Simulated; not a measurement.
InPt: the effect of functional

Crystal: InPt.

```
Pt In
1.0
     1.61348    0.93154    4.41353
    -1.61348    0.93154    4.41353
     0.00000   -1.86309    4.41353
Pt In
1 1
Cartesian
  0.0000 0.0000 0.0000
  0.0000 0.0000 6.6203
```

The cell comes from a database or a generator and needn't be the stable form of this composition.

The cell isn't the ideal one: volume scaled by 1.06.

Alike in all runs:

```yaml
Program: an electronic-structure code
Task: single point
Potentials_or_basis: all-electron LAPW, scalar-relativistic
Cutoff: 243 eV (chosen from the basis error)
Basis_error_allowed: 0.001 eV/atom
k_mesh: 10 × 10 × 10
Occupations: fermi-dirac, width 0.05 eV
Spin: no spin polarisation
```

```tsv
functional	pressure (GPa)
LDA	?
PBEsol	-12.5
r2SCAN	-10.5
```

What does the run with functional LDA give?

Pressure -15.7 GPa.

Wall times with 2 atoms in the input: PBEsol single point, 47 s; LDA single point, 50 s; r2SCAN single point, 64 s. They ran on one thread of Arm Neoverse V2. This isn't a like-for-like benchmark. The hosts were shared, so the times are rough. The program was a development build.
